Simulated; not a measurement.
Runs of the program on CuO2. The structure is orthorhombic, space group Cmcm (No. 63). Conventional cell: a = 2.825 Å, b = 10.421 Å, c = 4.343 Å, α = 90.00°, β = 90.00°, γ = 90.00°. Cu (site symmetry m2m) is surrounded by 4 O at 1.86 to 1.90 Å. O (site symmetry m2m) has 2 Cu at 1.90 Å as nearest neighbours. O (site symmetry m2m) has 2 Cu at 1.86 Å as nearest neighbours. The cell comes from a database or a generator and needn't be the stable form of this composition.

```csv
task,level,cell,k mesh,cutoff (eV),points for each segment of the path,gap on the mesh (eV),pressure (GPa),largest force (eV/Å)
density of states,PBEsol,as given,8 × 8 × 6,420,-,none,-8.7,(a)
band structure,r2SCAN,as given,10 × 10 × 6,500,14,none,-9.3,(b)
relaxation of cell and atoms,LDA,relaxed,10 × 10 × 6,420,-,none,0.0,-
band structure,LDA,as given,10 × 10 × 6,420,14,none,-14.9,0.79
```

Alike in all rows: potentials or basis built-in PAW; no spin polarisation; smearing fermi-dirac 0.05 eV.

Q: Fill in the values left out.

A: (a) 0.51; (b) 0.56.

Caveats: the run has no spin polarisation; semilocal functionals often make such compounds metallic where correlation or magnetic order opens a gap, which also shifts bond lengths; the PAW data sets come from PBE, with cores solved anew for the run's functional, which leaves a small shift of forces and pressure; the density of states is complete only up to the lowest level of the last band computed (some runs); the plane-wave basis is chosen anew once the cell has moved, so the energies of steps on either side of that aren't comparable (some runs).

A gap of «none» marks a metal or a gap under the smearing width.

Cost: 4 timed runs behind this (inputs of 6 atoms) took 13 s to 3.8 min of wall time each, on 2 threads of AMD EPYC 7R13 (Zen 3) or Arm Neoverse V1. Of these: LDA band structure, 27 s; r2SCAN band structure, 40 s; LDA cell relaxation, 3.8 min. Launch command: `dft run input.yaml --threads 2 --pin off --max-ram 5632MiB --backend cpu --events-out ev --progress --plain --runs-dir out`. This isn't a like-for-like benchmark. The hosts were shared with other jobs. The program was a development build.
